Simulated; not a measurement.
# Te4Pt3: a relaxation, part 3 of 4

The task: find the equilibrium cell of Te4Pt3.

DFT PBEsol, scalar-relativistic, plane waves, PAW. Earlier steps stand in the parts before.

## Step 4: Full relaxation

Contents of input.yaml:

```yaml
crystal:
  lattice:
    - [2.0007448801, 1.1551305951, 11.7636989424]
    - [-2.0007448801, 1.1551305951, 11.7636989424]
    - [0.0, -2.3102611902, 11.7636989424]
  atoms:
    - { symbol: Te, position: [0.4456819859, 0.4456819859, 0.4456819859] }
    - { symbol: Te, position: [0.5543180141, 0.5543180141, 0.5543180141] }
    - { symbol: Te, position: [0.2947438336, 0.2947438336, 0.2947438336] }
    - { symbol: Te, position: [0.7052561664, 0.7052561664, 0.7052561664] }
    - { symbol: Pt, position: [0.0, 0.0, 0.0] }
    - { symbol: Pt, position: [0.1463840935, 0.1463840935, 0.1463840935] }
    - { symbol: Pt, position: [0.8536159065, 0.8536159065, 0.8536159065] }
basis:
  ecutwfc: 420
kpoints:
  mp_grid: { grid: [12, 12, 12] }
hamiltonian:
  xc: pbesol
scf:
  occupations: { method: gaussian, width: 0.1 }
output:
  forces: true
  stress: true
  eigenvalues: true
relax:
  adjacent_minimum: "off"
  f_tol: 0.005
  max_steps: 80
  cell: { stress_tol: 0.05 }
```

Started as:

```bash
$ dft run input.yaml --threads 4 --pin off --max-ram 9216MiB --backend cpu --events-out ev --progress --plain --runs-dir out
```

The log of the run:

```text
Warning: RAYON_NUM_THREADS=4 ignored (pool sized by the plan → 4); use --threads N
basis.fft_grid_basis auto: the FFT boxes are laid along the combinations [[1, 0, -1], [0, 1, -1], [0, 0, 1]] of the cell's own vectors, 4.001, 4.001 and 11.988 Å long. The dense box has 27×27×81 points. Along the cell's own vectors, as sized, it would have 81×81×81, 9.00 times as many. Of the 12 symmetry operations that the crystal satisfies within crystal.symmetry.tolerance (time reversal apart; of a slab, those that keep its plane) the dense box along the cell's own vectors carries 12, and the one as laid loses 8 of those. basis.fft_grid_basis: typed keeps the cell's own vectors: state it where this run's energies or levels are differenced outside the engine with another run's, or held beside a run that keeps those vectors.
Engine: dft, aarch64-unknown-linux-gnu
Pseudopotentials: kind: paw
Pseudopotential: Te, paw, valence charge 16, recommended cutoff 420 eV (normal), Te.paw
Pseudopotential: Pt, paw, valence charge 18, recommended cutoff 420 eV (normal), Pt.paw
Functional definition: PBEsol
  exchange = pbesol_x
  correlation = pbesol_c
Crystal: 7 atoms, lattice volume = 163.124 Å³
Basis set: ecut = 420 eV, 3219 PW (Γ), FFT grids on a1−a3, a2−a3, a3, exchange–correlation on 54×54×162 points (8 copies of the dense FFT grid, shifted against one another)
Bands: 71, of which v1, the nominal top of the filled ones, is band 59 counted from 1 (58 counted from 0)
Symmetry: 12 space group operations
Space group: R-3m (ITA 166), of the structure as read, at distance tolerance 5.5e-5 Å
k-points: 189 of 1728
Non-local potential: Te, projectors of the file, l = 0: 2, l = 1: 2, l = 2: 2, l = 3: 2
Non-local potential: Pt, projectors of the file, l = 0: 3, l = 1: 2, l = 2: 2, l = 3: 1
PAW form: soft (Blöchl's): semilocal exchange-correlation on the pseudo side does not see the compensation charge
PAW frozen core: Te, regenerated for the run's functional, and the local potential with it (the file was generated under x = pbe(κ = 0.804, μ = 0.2195149727645171), c = pbe(β = 0.06672455060314922))
PAW frozen core: Pt, regenerated for the run's functional, and the local potential with it (the file was generated under x = pbe(κ = 0.804, μ = 0.2195149727645171), c = pbe(β = 0.06672455060314922))
PAW one-centre angular grid: Te, 590 points (default); XC on 64 Gauss nodes
PAW one-centre angular grid: Pt, 590 points (default); XC on 64 Gauss nodes
Initial density: superposition of atomic densities (neutral atoms: chi_scale 0, normalization atom), corrected by the library's trained network
Initial wavefunctions: pseudopotential atomic-orbital guess
Functional: x = pbesol(κ = 0.804, μ = 0.12345679012345678), c = pbesol(β = 0.046)
SCF iter   1: F=—  HF=-64760.205087 eV  |F-HF|=—  |Δ(HF+E_count)|=         —  Δρ=4.85e-3  dr2=9.26e-2  ethr=1.77e-3  ⟨swp⟩=6.1  Hψ=50184  notcnv=0  defer=116
preconditioner: auto → LDOS  [metal: Δε(μ)=0.009 eV  Ē_g=8.830 eV  σ=0.100 eV  W_gap=0.05  n_scr=50 (ndim 8)  ℏωp=21.4 eV  f_vac=0.016  D(μ)=2.05/eV (n_scr^D=4)  β→1.0]
SCF iter   2: F=—  HF=-64760.205578 eV  |F-HF|=—  |Δ(HF+E_count)|=   4.91e-4  Δρ=4.45e-3  dr2=5.06e-2  ethr=7.85e-5  ⟨swp⟩=2.0  Hψ=25609  notcnv=0  defer=1035
SCF iter   3: F=—  HF=-64760.191366 eV  |F-HF|=—  |Δ(HF+E_count)|=   1.42e-2  Δρ=1.05e-3  dr2=2.49e-3  ethr=4.29e-5  ⟨swp⟩=2.0  Hψ=22406  notcnv=0  defer=1035
SCF iter   4: F=—  HF=-64760.190674 eV  |F-HF|=—  |Δ(HF+E_count)|=   6.92e-4  Δρ=1.68e-4  dr2=4.68e-5  ethr=2.11e-6  ⟨swp⟩=2.0  Hψ=21764  notcnv=0  defer=1035
SCF iter   5: F=—  HF=-64760.190687 eV  |F-HF|=—  |Δ(HF+E_count)|=   1.28e-5  Δρ=7.51e-5  dr2=1.54e-5  ethr=3.97e-8  ⟨swp⟩=2.1  Hψ=21502  notcnv=0  defer=920
SCF iter   6: F=—  HF=-64760.190685 eV  |F-HF|=—  |Δ(HF+E_count)|=   2.00e-6  Δρ=1.30e-5  dr2=2.52e-7  ethr=1.31e-8  ⟨swp⟩=2.0  Hψ=16452  notcnv=0  defer=900
SCF iter   7: F=-64760.190685 eV  HF=-64760.190685 eV  |F-HF|=1.10e-9  |Δ(HF+E_count)|=   3.60e-8  Δρ=4.02e-6  dr2=1.67e-8  ethr=8.47e-11  ⟨swp⟩=11.0  Hψ=59586  notcnv=0
SCF 1 converged in 7 iterations: F = -64760.190685 eV  dr2 = 1.67e-8
relax step   1: F+E_penalty+E_count = -64760.19068494 eV  Δ(F+E_penalty+E_count) = +0.000e0 eV  max|allowed force component| = 8.618e-2 eV/Å  Δτ_max = 0.0000 Å  P = -0.135 GPa  Ω = 163.124 Å³  (7 SCF iters, dr2 threshold 1.00e-7 eV, accepted)
Crystal: 7 atoms, lattice volume = 158.014 Å³
Basis set: ecut = 420 eV, 3117 PW (Γ), FFT grids on a1−a3, a2−a3, a3, exchange–correlation on 54×54×162 points (8 copies of the dense FFT grid, shifted against one another)
Initial density: handed on by an earlier stage of this run
Initial wavefunctions: those handed on with the density
iter 1 solved again at ethr=2.40e-5 eV; its pass at ethr=3.10e-3 eV (dr2=2.83e-2 eV) is discarded
SCF iter   1: F=—  HF=-64760.138726 eV  |F-HF|=—  |Δ(HF+E_count)|=         —  Δρ=5.12e-3  dr2=2.87e-2  ethr=2.40e-5  ⟨swp⟩=2.1  Hψ=64882  notcnv=0
preconditioner: auto → Kerker (q_TF=auto, 2.599 Å⁻¹)  [metal: Δε(μ)=0.012 eV  Ē_g=8.878 eV  σ=0.100 eV  W_gap=0.07  n_scr=50 (ndim 8)  ℏωp=21.7 eV  f_vac=0.005  D(μ)=2.23/eV (n_scr^D=4)]
SCF iter   2: F=—  HF=-64760.135140 eV  |F-HF|=—  |Δ(HF+E_count)|=   3.59e-3  Δρ=2.76e-3  dr2=6.27e-3  ethr=2.40e-5  ⟨swp⟩=1.0  Hψ=13419  notcnv=0
SCF iter   3: F=—  HF=-64760.134352 eV  |F-HF|=—  |Δ(HF+E_count)|=   7.88e-4  Δρ=5.67e-4  dr2=7.98e-4  ethr=5.31e-6  ⟨swp⟩=2.3  Hψ=18809  notcnv=0
SCF iter   4: F=—  HF=-64760.134308 eV  |F-HF|=—  |Δ(HF+E_count)|=   4.39e-5  Δρ=1.43e-4  dr2=1.24e-4  ethr=6.76e-7  ⟨swp⟩=1.0  Hψ=13428  notcnv=0
SCF iter   5: F=—  HF=-64760.134319 eV  |F-HF|=—  |Δ(HF+E_count)|=   1.10e-5  Δρ=6.79e-5  dr2=3.91e-5  ethr=1.05e-7  ⟨swp⟩=1.8  Hψ=13892  notcnv=0
SCF iter   6: F=—  HF=-64760.134317 eV  |F-HF|=—  |Δ(HF+E_count)|=   2.39e-6  Δρ=2.59e-5  dr2=4.74e-6  ethr=3.32e-8  ⟨swp⟩=1.1  Hψ=13494  notcnv=0
SCF iter   7: F=—  HF=-64760.134316 eV  |F-HF|=—  |Δ(HF+E_count)|=   3.19e-7  Δρ=9.73e-6  dr2=7.67e-7  ethr=4.01e-9  ⟨swp⟩=1.6  Hψ=13762  notcnv=0
SCF iter   8: F=-64760.134316 eV  HF=-64760.134316 eV  |F-HF|=5.35e-8  |Δ(HF+E_count)|=   4.75e-8  Δρ=3.91e-6  dr2=7.19e-8  ethr=3.93e-10  ⟨swp⟩=5.9  Hψ=47844  notcnv=0
SCF 2 converged in 8 iterations: F = -64760.134316 eV  dr2 = 7.19e-8
relax step   2: F+E_penalty+E_count = -64760.13431619 eV  Δ(F+E_penalty+E_count) = +5.637e-2 eV  max|allowed force component| = 4.091e-1 eV/Å  Δτ_max = 0.0992 Å  P = +0.482 GPa  Ω = 158.014 Å³  energy of the carried Pulay correction = +1.409e-3 eV  (8 SCF iters, dr2 threshold 4.64e-7 eV, rejected (line search))
Crystal: 7 atoms, lattice volume = 162.339 Å³
Basis set: ecut = 420 eV, 3177 PW (Γ), FFT grids on a1−a3, a2−a3, a3, exchange–correlation on 54×54×162 points (8 copies of the dense FFT grid, shifted against one another)
iter 1 solved again at ethr=1.71e-5 eV; its pass at ethr=3.10e-3 eV (dr2=2.02e-2 eV) is discarded
SCF iter   1: F=—  HF=-64760.196186 eV  |F-HF|=—  |Δ(HF+E_count)|=         —  Δρ=4.38e-3  dr2=2.02e-2  ethr=1.71e-5  ⟨swp⟩=2.0  Hψ=68456  notcnv=0
preconditioner: auto → LDOS  [metal: Δε(μ)=0.006 eV  Ē_g=8.860 eV  σ=0.100 eV  W_gap=0.03  n_scr=50 (ndim 8)  ℏωp=21.4 eV  f_vac=0.012  D(μ)=2.01/eV (n_scr^D=4)  β→1.0]
SCF iter   2: F=—  HF=-64760.195498 eV  |F-HF|=—  |Δ(HF+E_count)|=   6.88e-4  Δρ=1.95e-3  dr2=8.66e-3  ethr=1.71e-5  ⟨swp⟩=2.0  Hψ=22720  notcnv=0
SCF iter   3: F=—  HF=-64760.193257 eV  |F-HF|=—  |Δ(HF+E_count)|=   2.24e-3  Δρ=6.97e-4  dr2=1.03e-3  ethr=7.34e-6  ⟨swp⟩=2.0  Hψ=23378  notcnv=0
SCF iter   4: F=—  HF=-64760.192956 eV  |F-HF|=—  |Δ(HF+E_count)|=   3.02e-4  Δρ=1.14e-4  dr2=2.00e-5  ethr=8.76e-7  ⟨swp⟩=2.0  Hψ=22813  notcnv=0
SCF iter   5: F=—  HF=-64760.192977 eV  |F-HF|=—  |Δ(HF+E_count)|=   2.12e-5  Δρ=2.78e-5  dr2=1.38e-6  ethr=1.70e-8  ⟨swp⟩=2.0  Hψ=22527  notcnv=0
SCF iter   6: F=—  HF=-64760.192974 eV  |F-HF|=—  |Δ(HF+E_count)|=   2.98e-6  Δρ=5.45e-6  dr2=4.54e-8  ethr=1.17e-9  ⟨swp⟩=2.0  Hψ=22289  notcnv=0
SCF iter   7: F=—  HF=-64760.192974 eV  |F-HF|=—  |Δ(HF+E_count)|=   1.07e-8  Δρ=2.38e-6  dr2=9.74e-9  ethr=3.85e-11  ⟨swp⟩=2.0  Hψ=24006  notcnv=0
SCF iter   8: F=—  HF=-64760.192974 eV  |F-HF|=—  |Δ(HF+E_count)|=  4.07e-10  Δρ=5.26e-7  dr2=3.71e-10  ethr=8.26e-12  ⟨swp⟩=3.0  Hψ=25472  notcnv=0
SCF iter   9: F=-64760.192974 eV  HF=-64760.192974 eV  |F-HF|=1.46e-11  |Δ(HF+E_count)|=  1.02e-10  Δρ=1.35e-7  dr2=3.50e-11  ethr=1.00e-12  ⟨swp⟩=6.1  Hψ=50566  notcnv=0
SCF 3 converged in 9 iterations: F = -64760.192974 eV  dr2 = 3.50e-11
relax step   3: F+E_penalty+E_count = -64760.19297385 eV  Δ(F+E_penalty+E_count) = -2.289e-3 eV  max|allowed force component| = 3.446e-2 eV/Å  Δτ_max = 0.0148 Å  P = -0.061 GPa  Ω = 162.339 Å³  energy of the carried Pulay correction = +2.135e-4 eV  (9 SCF iters, accepted)
[... 10 lines left out ...]
relax step   4: F+E_penalty+E_count = -64760.19301391 eV  Δ(F+E_penalty+E_count) = -4.006e-5 eV  max|allowed force component| = 3.919e-2 eV/Å  Δτ_max = 0.0036 Å  P = +0.134 GPa  Ω = 161.969 Å³  energy of the carried Pulay correction = +3.145e-4 eV  (5 SCF iters, dr2 threshold 7.42e-8 eV, rejected (line search))
[... 11 lines left out ...]
relax step   5: F+E_penalty+E_count = -64760.19313633 eV  Δ(F+E_penalty+E_count) = -1.625e-4 eV  max|allowed force component| = 1.523e-2 eV/Å  Δτ_max = 0.0021 Å  P = +0.016 GPa  Ω = 162.141 Å³  energy of the carried Pulay correction = +2.675e-4 eV  (7 SCF iters, accepted)
[... 8 lines left out ...]
relax step   6: F+E_penalty+E_count = -64760.19312364 eV  Δ(F+E_penalty+E_count) = +1.269e-5 eV  max|allowed force component| = 6.350e-3 eV/Å  Δτ_max = 0.0010 Å  P = -0.050 GPa  Ω = 162.193 Å³  energy of the carried Pulay correction = +2.532e-4 eV  (4 SCF iters, dr2 threshold 1.45e-8 eV, accepted)
[... 8 lines left out ...]
relax step   7: F+E_penalty+E_count = -64760.19315121 eV  Δ(F+E_penalty+E_count) = -2.757e-5 eV  max|allowed force component| = 2.063e-4 eV/Å  Δτ_max = 0.0004 Å  P = +0.000 GPa  Ω = 162.152 Å³  energy of the carried Pulay correction = +2.645e-4 eV  (4 SCF iters, dr2 threshold 1.05e-8 eV, accepted)
Basis set: ecut = 420 eV, 3165 PW (Γ), FFT grids on a1−a3, a2−a3, a3, exchange–correlation on 54×54×160 points (8 copies of the dense FFT grid, shifted against one another)
Initial wavefunctions: pseudopotential atomic-orbital guess (no wavefunctions were taken with the density)
iter 1 solved again at ethr=1.19e-7 eV; its pass at ethr=3.10e-3 eV (dr2=1.41e-4 eV) is discarded
SCF iter   1: F=—  HF=-64760.192897 eV  |F-HF|=—  |Δ(HF+E_count)|=         —  Δρ=1.05e-5  dr2=3.01e-8  ethr=1.19e-7  ⟨swp⟩=4.0  Hψ=85067  notcnv=0
eigensolver tolerance schedule: the retry pair's looser diagonalisation over-reported the residual by 4669.55 of it (diagonalisation noise at 0.22 of the residual, at the tolerance the schedule requests for it); recorded, not acted on — ethr = c·dr2/N_el stays at c = 1.0e-1
SCF iter   2: F=—  HF=-64760.192881 eV  |F-HF|=—  |Δ(HF+E_count)|=   1.63e-5  Δρ=2.26e-6  dr2=8.15e-9  ethr=2.55e-11  ⟨swp⟩=3.2  Hψ=31039  notcnv=0
SCF iter   3: F=—  HF=-64760.192881 eV  |F-HF|=—  |Δ(HF+E_count)|=   4.52e-9  Δρ=5.18e-7  dr2=6.87e-10  ethr=6.91e-12  ⟨swp⟩=2.0  Hψ=23916  notcnv=0
SCF iter   4: F=-64760.192881 eV  HF=-64760.192881 eV  |F-HF|=3.64e-11  |Δ(HF+E_count)|=  2.40e-10  Δρ=1.55e-7  dr2=5.58e-11  ethr=1.00e-12  ⟨swp⟩=5.0  Hψ=64134  notcnv=0
SCF 8 converged in 4 iterations: F = -64760.192881 eV  dr2 = 5.58e-11
relax step   8: F+E_penalty+E_count = -64760.19288082 eV  Δ(F+E_penalty+E_count) = +2.704e-4 eV  max|allowed force component| = 2.480e-4 eV/Å  Δτ_max = 0.0000 Å  P = +0.001 GPa  Ω = 162.152 Å³  stress off target by 1.63e-3 GPa  SCF on the basis re-selected at this cell (its energy is not comparable with the rows above)  (4 SCF iters)
basis re-selected at this cell: Δ(F+E_penalty+E_count) = +2.704e-4 eV, ΔP = +0.001 GPa vs the last step (what re-selecting the basis moved, of the pressure what is left beyond the Pulay correction that the steps carried, after the strain that the cell walked since its last selection, with what the two solves' SCF thresholds leave and, on support functions, any second-order correction that the steps lacked; it is no measure of the basis error at this ecutwfc). The dense FFT grid was sized anew with the basis: this SCF ran on 27×27×80 points, the steps before it on 27×27×81, so part of this shift can come from that change (see relax.cell in the input reference). This SCF's stress stands 1.63e-3 GPa from its target on what of the cell is left free (relax.cell.stress_tol is 5.00e-2 GPa) and its largest allowed force component is 2.48e-4 eV/Å (relax.f_tol is 5.00e-3 eV/Å): within both
SCF converged after 4 iterations
Free energy (F): -64760.192881 eV
Harris-Foulkes:  -64760.192881 eV  (|F-HF|=3.64e-11)
Internal energy: -64760.182766 eV  (E = F + TS)
E sigma→0 (E₀):  -64760.187823 eV
Entropy (-TS):   -0.010115 eV (-1.445 meV/atom)
Fermi energy:    14.208405 eV
--- Per-component energies (eV) ---
  E_band       = -1617.660593
  E_kinetic    = 2644.503133
  E_local      = -11538.336831  (includes V_loc(G=0)·N_el)
  E_nonlocal   = -623.531666
  E_hartree    = 5813.365586
  E_xc         = -1278.145210
  E_vxc        = -1328.829377  (∫ρ·V_xc dr)
  E_paw        = -46290.161510  (= ΣΔE_a)
  E_vpaw       = -2398.196625  (= ΣTr[D̂ρ^β])
  E_aug_tail   = -0.000130  (compensation charges beyond the density's cutoff)
  E_ewald      = -13490.236343
  E_core_change = 2.360204  (= ΣΔE_core)
  E_smearing   = -0.010115  (= −TS)
  E_closure    = 0.000000  (closes the sum)
  Σ components = -64760.192881   (vs F -64760.192881, Δ=0.00e0)
--- Forces (eV/Å), atoms counted from 1 ---
  atom   1  Te     0.00000000     0.00000000     0.00004025
  atom   2  Te     0.00000000    -0.00000000    -0.00004025
  atom   3  Te    -0.00000000    -0.00000000     0.00002684
  atom   4  Te     0.00000000     0.00000000    -0.00002684
  atom   5  Pt     0.00000000     0.00000000    -0.00000000
  atom   6  Pt     0.00000000     0.00000000    -0.00024803
  atom   7  Pt    -0.00000000    -0.00000000     0.00024803
  max |Σ_I F_I| component: 6.69e-19 eV/Å
--- Stress (GPa, compression-positive) ---
        0.001625      -0.000000       0.000000
       -0.000000       0.001625       0.000000
        0.000000       0.000000      -0.000561
  P = ⅓ Tr σ = 0.0009 GPa (0.009 kbar)
--- Band table (eV; the first three rows and the last of 189) ---
  k-point 0: bands = ["-84.8389", "-84.2437", "-84.2213", "-39.0579", "-39.0579", "-38.9798", "-38.5614", "-38.5614", "-38.4227", "-38.4227", "-38.3711", "-38.2738", "-23.0946", "-23.0946", "-23.0935", "-23.0935", "-23.0809", "-23.0809", "-23.0791", "-23.0791", "-23.0767", "-23.0767", "-23.0751", "-23.0750", "-23.0688", "-23.0688", "-23.0684", "-23.0684", "-23.0668", "-23.0666", "-23.0666", "-23.0637", "0.4602", "1.4175", "1.5221", "3.1759", "7.3907", "8.6563", "8.6563", "8.7174", "8.7174", "9.2991", "9.2991", "9.3127", "9.6304", "10.5489", "10.5489", "11.1457", "11.1457", "12.1830", "12.3008", "12.3008", "12.4158", "12.5208", "13.6234", "13.6234", "14.8465", "14.8465", "15.4667", "16.2455", "16.2455", "16.4631", "16.4631", "16.4942", "17.5777", "19.0248", "19.1301", "19.8369", "20.0998", "20.0998", "20.6249"]
  k-point 1: bands = ["-84.8389", "-84.2434", "-84.2216", "-39.0582", "-39.0580", "-38.9798", "-38.5626", "-38.5613", "-38.4309", "-38.4217", "-38.3633", "-38.2739", "-23.0945", "-23.0945", "-23.0936", "-23.0934", "-23.0809", "-23.0808", "-23.0793", "-23.0789", "-23.0773", "-23.0765", "-23.0749", "-23.0743", "-23.0690", "-23.0688", "-23.0688", "-23.0684", "-23.0669", "-23.0663", "-23.0663", "-23.0635", "0.5365", "1.4699", "1.5831", "3.1672", "7.4696", "8.5746", "8.6854", "8.7182", "8.7337", "9.1729", "9.3962", "9.4330", "9.6380", "10.4745", "10.5064", "11.0212", "11.0462", "11.9579", "12.2164", "12.3027", "12.5650", "12.5787", "13.5231", "13.5304", "14.2239", "14.8860", "15.2240", "15.7323", "15.8972", "16.4229", "16.7804", "16.7835", "18.0659", "19.0236", "19.3838", "19.4857", "20.0186", "20.3199", "20.8867"]
  k-point 2: bands = ["-84.8389", "-84.2424", "-84.2226", "-39.0588", "-39.0582", "-38.9798", "-38.5656", "-38.5609", "-38.4474", "-38.4190", "-38.3479", "-38.2743", "-23.0942", "-23.0940", "-23.0938", "-23.0930", "-23.0811", "-23.0807", "-23.0799", "-23.0783", "-23.0778", "-23.0757", "-23.0747", "-23.0729", "-23.0697", "-23.0693", "-23.0688", "-23.0683", "-23.0669", "-23.0658", "-23.0657", "-23.0629", "0.7586", "1.6225", "1.7535", "3.1410", "7.6746", "8.3928", "8.6442", "8.7461", "8.8161", "9.0432", "9.5146", "9.6629", "9.7659", "10.1769", "10.4138", "10.8112", "10.8641", "11.4189", "12.0719", "12.2444", "12.4867", "12.7511", "13.2782", "13.3040", "13.5006", "14.3663", "14.7506", "15.3746", "15.5285", "16.0900", "16.7702", "17.1720", "18.1310", "19.1154", "19.5759", "20.0183", "20.1314", "20.2766", "20.8614"]
  k-point 188: bands = ["-84.8389", "-84.2437", "-84.2213", "-39.0579", "-39.0579", "-38.9798", "-38.5614", "-38.5614", "-38.4227", "-38.4227", "-38.3711", "-38.2738", "-23.0947", "-23.0947", "-23.0934", "-23.0934", "-23.0809", "-23.0809", "-23.0790", "-23.0790", "-23.0768", "-23.0768", "-23.0752", "-23.0749", "-23.0689", "-23.0689", "-23.0684", "-23.0684", "-23.0669", "-23.0666", "-23.0666", "-23.0637", "0.5444", "0.9853", "2.0838", "2.8965", "8.1246", "8.2672", "8.6724", "8.6724", "8.6985", "8.6985", "9.3032", "9.3032", "9.8742", "10.5473", "10.5473", "11.1487", "11.1487", "11.8827", "12.2928", "12.2928", "12.4733", "13.5557", "13.6028", "13.6028", "14.3218", "15.0622", "15.0622", "15.6861", "15.6861", "16.8986", "16.8986", "17.2025", "17.5695", "18.3968", "19.8315", "19.8792", "19.8905", "19.8905", "20.7223"]
--- Relaxed structure (7 steps of the walk, 5 accepted, 1 SCFs on fresh bases) ---
  F+E_penalty+E_count = -64760.19288082 eV   max|allowed force component| = 2.480e-4 eV/Å   (the final SCF, on the basis selected at the relaxed cell)
  cell:  # Å, volume = 162.1520 Å³
    - [1.9977783565726706, 1.153417871948438, 11.72835510595493]
    - [-1.9977783565726706, 1.153417871948438, 11.72835510595493]
    - [-6.20720155365606e-34, -2.306835743896876, 11.72835510595493]
  atoms:
    - { symbol: Te, position: [0.44520647410484754, 0.44520647410484754, 0.44520647410484754] }
    - { symbol: Te, position: [0.5547935258951522, 0.5547935258951522, 0.5547935258951522] }
    - { symbol: Te, position: [0.2944755271169526, 0.2944755271169526, 0.2944755271169526] }
    - { symbol: Te, position: [0.7055244728830472, 0.7055244728830472, 0.7055244728830472] }
    - { symbol: Pt, position: [-2.11760227388514e-20, -2.1176022738851406e-20, -2.1176022738851422e-20] }
    - { symbol: Pt, position: [0.14631525958327787, 0.14631525958327787, 0.14631525958327787] }
    - { symbol: Pt, position: [0.853684740416722, 0.853684740416722, 0.853684740416722] }
```

Wall time 4 min (4 threads of Arm Neoverse V1, shared host); peak memory 1.6 GiB.

Relaxation path:

| step | E - E(step 1) (eV/cell) | largest force component (eV/Å) | pressure (GPa) | volume (Å³) |
| --- | --- | --- | --- | --- |
| 1 | 0.0000 | 0.0862 | -0.14 | 163.12 |
| 2 | 0.0564 | 0.4091 | 0.48 | 158.01 |
| 3 | -0.0023 | 0.0345 | -0.06 | 162.34 |
| 4 | -0.0023 | 0.0392 | 0.13 | 161.97 |
| 5 | -0.0025 | 0.0152 | 0.02 | 162.14 |
| 6 | -0.0024 | 0.0063 | -0.05 | 162.19 |
| 7 | -0.0025 | 0.0002 | 0.00 | 162.15 |
| 8 | -0.0022 | 0.0002 | 0.00 | 162.15 |

Step 1 is the start. Step 8 repeats the geometry before it on a plane-wave basis chosen anew for that cell, so its energy need not be comparable with the rows above. Steps 2, 4 were tried and not accepted.

Lengths and angles in the start's conventional setting:

|  | before | after | change |
| --- | --- | --- | --- |
| a (Å) | 4.001 | 3.996 | -0.1 % |
| b (Å) | 4.001 | 3.996 | -0.1 % |
| c (Å) | 35.291 | 35.185 | -0.3 % |
| volume (Å³/atom) | 23.30 | 23.16 | -0.6 % |
| shortest distance (Å) | 2.604 | 2.606 | +0.1 % |
| space group (0.01 Å) | R-3m | R-3m | same |

Forces and stress were held to the start's 12 operations: a distortion of lower symmetry was not tested.

(Part 3 of 4 ends here.)
